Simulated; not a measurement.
# Cl3H3O4SiSn: single points with varied inputs, part 2 of 2

Gaussian basis; the settings change from run to run. Earlier steps stand in the parts before.

## 6. PBE-QIDH/def2-SVP

Options: atoms shaken by 0.03 Å, a grid of angular degree 11.

File in.yaml:

```yaml
crystal:
  periodic: [false, false, false]
  atoms:
    - {symbol: O, position_ang: [-2.283431, -0.436870, 0.064675]}
    - {symbol: Si, position_ang: [-0.729738, -0.689973, -0.319807]}
    - {symbol: O, position_ang: [-0.006144, -1.330127, 0.907739]}
    - {symbol: O, position_ang: [-0.780975, -1.644657, -1.714919]}
    - {symbol: O, position_ang: [0.138988, 0.669563, -0.680026]}
    - {symbol: Sn, position_ang: [1.427125, 1.500329, 0.517963]}
    - {symbol: Cl, position_ang: [3.323307, 0.281433, 0.700067]}
    - {symbol: Cl, position_ang: [0.545362, 1.890421, 2.559555]}
    - {symbol: Cl, position_ang: [1.982751, 3.527414, -0.443240]}
    - {symbol: H, position_ang: [-2.942238, -0.310301, -0.656131]}
    - {symbol: H, position_ang: [-0.448347, -1.917628, 1.496904]}
    - {symbol: H, position_ang: [-0.010197, -1.707376, -2.166363]}
basis:
  gaussian: {orbitals: def2-SVP, final_grid: {core_spheres: 5, valence_spheres: 4, degree: 11}}
hamiltonian: {xc: {name: PBE-QIDH}}
```

Launch:

```sh
dft run in.yaml --threads 5 --pin off --events-out ev --progress --plain --max-ram 66560MiB --backend cpu
```

Log, shortened:

```text
Functional definition: PBE-QIDH
  name "PBE-QIDH"
  cite "Brémond, Sancho-García, Pérez-Jiménez & Adamo, J. Chem. Phys. 141, 031101 (2014) doi:10.1063/1.4890314"
  cite "Perdew, Burke & Ernzerhof, Phys. Rev. Lett. 77, 3865 (1996) doi:10.1103/PhysRevLett.77.3865"
[...]
1649 factors; integrals over basis functions are off by at most 1.1e-3 eV
[...]
mean field -59443.42027279 eV, -2184.5054028278 hartree, gradient 3.1e-6 eV, S^2 0.000000; 0 other end points of the search recorded, 0 dependent functions left out
28 core orbitals not correlated: weight in the atoms' cores, before any rotation towards them, 1.000 or more for the frozen orbitals, at most 0.000 for the correlated occupied ones
reference -59443.42028617 eV, -2184.5054033193 hartree; 33, 33 occupied and 108, 108 virtual orbitals, 1649 factors
second order -40.50724846 eV of doubles, -0.00000000 eV of singles
Total energy: -59456.92270232 eV, -2185.0016079607 hartree
```

Wall time 3.4 s (5 threads of AMD EPYC 7R13, shared host); peak memory 0.61 GiB.

## 7. r2SCAN0/def2-TZVPD

This run has D3(BJ) dispersion.

File in.yaml:

```yaml
crystal:
  periodic: [false, false, false]
  atoms:
    - {symbol: O, position_ang: [-2.281440, -0.379958, 0.042660]}
    - {symbol: Si, position_ang: [-0.739287, -0.669624, -0.377778]}
    - {symbol: O, position_ang: [0.018867, -1.314913, 0.917040]}
    - {symbol: O, position_ang: [-0.785716, -1.608151, -1.707426]}
    - {symbol: O, position_ang: [0.144169, 0.665554, -0.698100]}
    - {symbol: Sn, position_ang: [1.398882, 1.505514, 0.503397]}
    - {symbol: Cl, position_ang: [3.312156, 0.257752, 0.649587]}
    - {symbol: Cl, position_ang: [0.488633, 1.876462, 2.569553]}
    - {symbol: Cl, position_ang: [1.907407, 3.518049, -0.462043]}
    - {symbol: H, position_ang: [-2.927086, -0.333146, -0.663651]}
    - {symbol: H, position_ang: [-0.471684, -1.900517, 1.494671]}
    - {symbol: H, position_ang: [0.012201, -1.672121, -2.233809]}
basis:
  gaussian: {orbitals: def2-TZVPD}
hamiltonian: {xc: {name: r2SCAN0}, dispersion: d3bj}
```

Launch:

```sh
dft run in.yaml --threads 5 --pin off --events-out ev --progress --plain --max-ram 66560MiB --backend cuda --devices 0, --max-vram 37GiB
```

Log, shortened:

```text
Warning: the engine holds no damping parameters fitted to this dispersion correction and functional, so the run takes those fitted to r2scan0 beside the three-body term, which d3bj leaves out (hamiltonian.dispersion, under Limitations)
Functional definition: r2SCAN0
  name "r2SCAN0"
  cite "Bursch, Neugebauer, Ehlert & Grimme, J. Chem. Phys. 156, 134105 (2022) doi:10.1063/5.0086040"
  cite "Furness, Kaplan, Ning, Perdew & Sun, J. Phys. Chem. Lett. 11, 8208 (2020) doi:10.1021/acs.jpclett.0c02405"
  cite "Furness, Kaplan, Ning, Perdew & Sun, J. Phys. Chem. Lett. 11, 9248 (2020) doi:10.1021/acs.jpclett.0c03077"
  parent r2scan
[...]
2597 factors; their error is unknown
[...]
mean field -59522.70237169 eV, -2187.4189662230 hartree, gradient 3.6e-5 eV, S^2 0.000000; 0 other end points of the search recorded, 0 dependent functions left out
reference -59522.70240221 eV, -2187.4189673446 hartree; 61, 61 occupied and 363, 363 virtual orbitals, 2597 factors
Total energy: -59522.86865047 eV, -2187.4250768554 hartree
```

It took 12 s on 1 × H100 (card shared with other runs) with 5 threads of AMD EPYC 7R13, shared host; peak host memory 0.96 GiB.

## 8. CAM-B3LYP/def2-SVP

This run has charge +1, multiplicity 2, finite nuclei, D3(BJ) with three-body dispersion, high accuracy.

Edit in.yaml of step 7 so:

```diff
@@ -16,3 +16,6 @@
 basis:
-  gaussian: {orbitals: def2-TZVPD}
-hamiltonian: {xc: {name: r2SCAN0}, dispersion: d3bj}
+  gaussian: {orbitals: def2-SVP, nuclear_model: gaussian}
+total_charge: 1
+magnetization: {spin_polarized: true, initial_magnetization: 1}
+hamiltonian: {xc: {name: CAM-B3LYP}, dispersion: d3bjatm}
+accuracy: high
```

Launch:

```sh
dft run in.yaml --threads 5 --pin off --events-out ev --progress --plain --max-ram 66560MiB --backend cpu
```

Log, shortened:

```text
Functional definition: CAM-B3LYP
  name "CAM-B3LYP"
  cite "Yanai, Tew & Handy, Chem. Phys. Lett. 393, 51 (2004) doi:10.1016/j.cplett.2004.06.011"
  cite "Iikura, Tsuneda, Yanai & Hirao, J. Chem. Phys. 115, 3540 (2001) doi:10.1063/1.1383587"
  cite "Becke, Phys. Rev. A 38, 3098 (1988) doi:10.1103/PhysRevA.38.3098"
  cite "Lee, Yang & Parr, Phys. Rev. B 37, 785 (1988) doi:10.1103/PhysRevB.37.785"
  cite "Vosko, Wilk & Nusair, Can. J. Phys. 58, 1200 (1980) doi:10.1139/p80-159"
[...]
  # Exact exchange under (alpha + beta erf(omega r))/r, Becke's under what is left of 1/r.
[...]
3668 factors; integrals over basis functions are off by at most 4.4e-8 eV
678 factors; integrals over basis functions are off by at most 2.2e-9 eV
[...]
mean field -59489.30244634 eV, -2186.1915416056 hartree, gradient 1.8e-8 eV, S^2 0.757218; 6 other end points of the search recorded, 0 dependent functions left out
reference -59489.30247058 eV, -2186.1915424965 hartree; 61, 60 occupied and 108, 109 virtual orbitals, 3668 factors
Total energy: -59489.73142254 eV, -2186.2073061901 hartree
```

It took 49 s on 5 threads of AMD EPYC 7R13, shared host; peak memory 2.4 GiB.

⟨S²⟩ 0.757.

## 9. BHLYP/def2-TZVPD

Options: charge -1, multiplicity 2, D3(BJ) with three-body dispersion.

Edit in.yaml of step 8 so:

```diff
@@ -16,6 +16,5 @@
 basis:
-  gaussian: {orbitals: def2-SVP, nuclear_model: gaussian}
-total_charge: 1
+  gaussian: {orbitals: def2-TZVPD}
+total_charge: -1
 magnetization: {spin_polarized: true, initial_magnetization: 1}
-hamiltonian: {xc: {name: CAM-B3LYP}, dispersion: d3bjatm}
-accuracy: high
+hamiltonian: {xc: {name: BHLYP}, dispersion: d3bjatm}
```

Launch:

```sh
dft run in.yaml --threads 5 --pin off --events-out ev --progress --plain --max-ram 66560MiB --backend cuda --devices 0, --max-vram 37GiB
```

Log:

```text
Functional definition: BHLYP
  name "BHLYP"
  cite "Becke, J. Chem. Phys. 98, 1372 (1993) doi:10.1063/1.464304"
  cite "Becke, Phys. Rev. A 38, 3098 (1988) doi:10.1103/PhysRevA.38.3098"
  cite "Lee, Yang & Parr, Phys. Rev. B 37, 785 (1988) doi:10.1103/PhysRevB.37.785"
  parameter a = 0.5
  exchange = (1 - a)*b88_x + a*exact_x
  correlation = lyp_c
2820 factors; their error is unknown
mean field evaluation 1: about -59516.1998 eV, gradient 5.1e1 eV
mean field evaluation 2: about -59513.3594 eV, gradient 6.0e1 eV
mean field evaluation 4: about -59524.5285 eV, gradient 2.6e0 eV
mean field evaluation 8: about -59524.5566 eV, gradient 7.8e-2 eV
mean field evaluation 16: about -59524.9407 eV, gradient 3.6e-3 eV
mean field -59524.94073295 eV, -2187.5012244819 hartree, gradient 4.6e-5 eV, S^2 0.753738; 0 other end points of the search recorded, 0 dependent functions left out
reference -59524.94096272 eV, -2187.5012329259 hartree; 62, 61 occupied and 362, 363 virtual orbitals, 2820 factors
Total energy: -59525.64365115 eV, -2187.5270562493 hartree
```

It took 18 s on 1 × H100 (card shared with other runs) with 5 threads of AMD EPYC 7R13, shared host; peak host memory 1 GiB.

⟨S²⟩ 0.754.

## 10. wB97M-V/def2-TZVPD

This run has finite nuclei, the search for lower states set to full.

Edit in.yaml of step 9 so:

```diff
@@ -16,5 +16,4 @@
 basis:
-  gaussian: {orbitals: def2-TZVPD}
-total_charge: -1
-magnetization: {spin_polarized: true, initial_magnetization: 1}
-hamiltonian: {xc: {name: BHLYP}, dispersion: d3bjatm}
+  gaussian: {orbitals: def2-TZVPD, nuclear_model: gaussian}
+hamiltonian: {xc: {name: wB97M-V}}
+scf: {lower_state_search: full}
```

The command is unchanged.

Log, shortened:

```text
Functional definition: wB97M-V
  name "wB97M-V"
  cite "Mardirossian & Head-Gordon, J. Chem. Phys. 144, 214110 (2016) doi:10.1063/1.4952647"
  cite "Becke, J. Chem. Phys. 107, 8554 (1997) doi:10.1063/1.475007"
  cite "Vydrov & Van Voorhis, J. Chem. Phys. 133, 244103 (2010) doi:10.1063/1.3521275"
  # Of w^i u^j: cxij and so on, Table III.
[...]
  gx(w, u) = 1 - cx + cx01*u + cx10*w
  gss(w, u) = css00 + css04*u^4 + css10*w + css20*w^2 + css43*w^4*u^3
  gos(w, u) = cos00 + cos10*w + (cos20 + cos21*u)*w^2 + (cos60 + cos61*u)*w^6
[...]
      + integral(e_c_pw_mod_opposite_spin*gos(b97_w_opposite, b97_u_opposite)) + vv10(b, c)
2455 factors; their error is unknown
660 factors; integrals over basis functions are off by at most 4.1e-5 eV
[...]
mean field -59524.31038839 eV, -2187.4780597466 hartree, gradient 7.8e-5 eV, S^2 0.000000; 0 other end points of the search recorded, 0 dependent functions left out
reference -59524.31050425 eV, -2187.4780640043 hartree; 61, 61 occupied and 363, 363 virtual orbitals, 2455 factors
Total energy: -59524.31050425 eV, -2187.4780640043 hartree
```

Wall time 19 s (1 × H100 (card shared with other runs) with 5 threads of AMD EPYC 7R13, shared host); peak host memory 1.1 GiB.

## 11. The runs in one table

| level | charge | multiplicity | geometry | functions | energy (eV) | time |
| --- | --- | --- | --- | --- | --- | --- |
| PBEsol/def2-TZVPD | -1 | 2 | relaxed | 424 | -59399.913 | 16 s |
| B3LYP/def2-SVP | 0 | 1 | shaken, point charge | 169 | -59494.286 | 11 s |
| r2SCAN50/def2-mTZVPP | 0 | 1 | shaken, point charge | 255 | -59519.636 | 9 s |
| BHLYP/x2c-TZVPPall | 0 | 1 | relaxed | 394 | -221908.196 | 13 s |
| PBE-QIDH/def2-SVP | 0 | 1 | shaken | 169 | -59456.923 | 3.4 s |
| r2SCAN0/def2-TZVPD | 0 | 1 | relaxed | 424 | -59522.869 | 12 s |
| CAM-B3LYP/def2-SVP | 1 | 2 | relaxed | 169 | -59489.731 | 49 s |
| BHLYP/def2-TZVPD | -1 | 2 | relaxed | 424 | -59525.644 | 18 s |
| wB97M-V/def2-TZVPD | 0 | 1 | relaxed | 424 | -59524.311 | 19 s |

## 12. What came out

What follows sums up all 2 parts.

```
                                         quantity                     value
                                             runs                         9
                                         quickest  PBE-QIDH/def2-SVP, 3.4 s
                                          slowest  CAM-B3LYP/def2-SVP, 49 s
spread of total energies, same state and geometry               162385.3 eV
```

What this shows: CAM-B3LYP/def2-SVP took 14 times as long as PBE-QIDH/def2-SVP. The jobs differ in tasks and options as well as level. The totals spread over 162385 eV; they can't be compared across methods or bases. Some of these runs are scalar-relativistic and others not, which shifts the totals of all-electron atoms past neon by eV; core potentials, where a basis has them, take the core out of the total altogether. At the PBE0-D4/def2-TZVP geometry and in the same state, runs without warnings or point charges leave forces up to 0.56 eV/Å (BHLYP/x2c-TZVPPall).
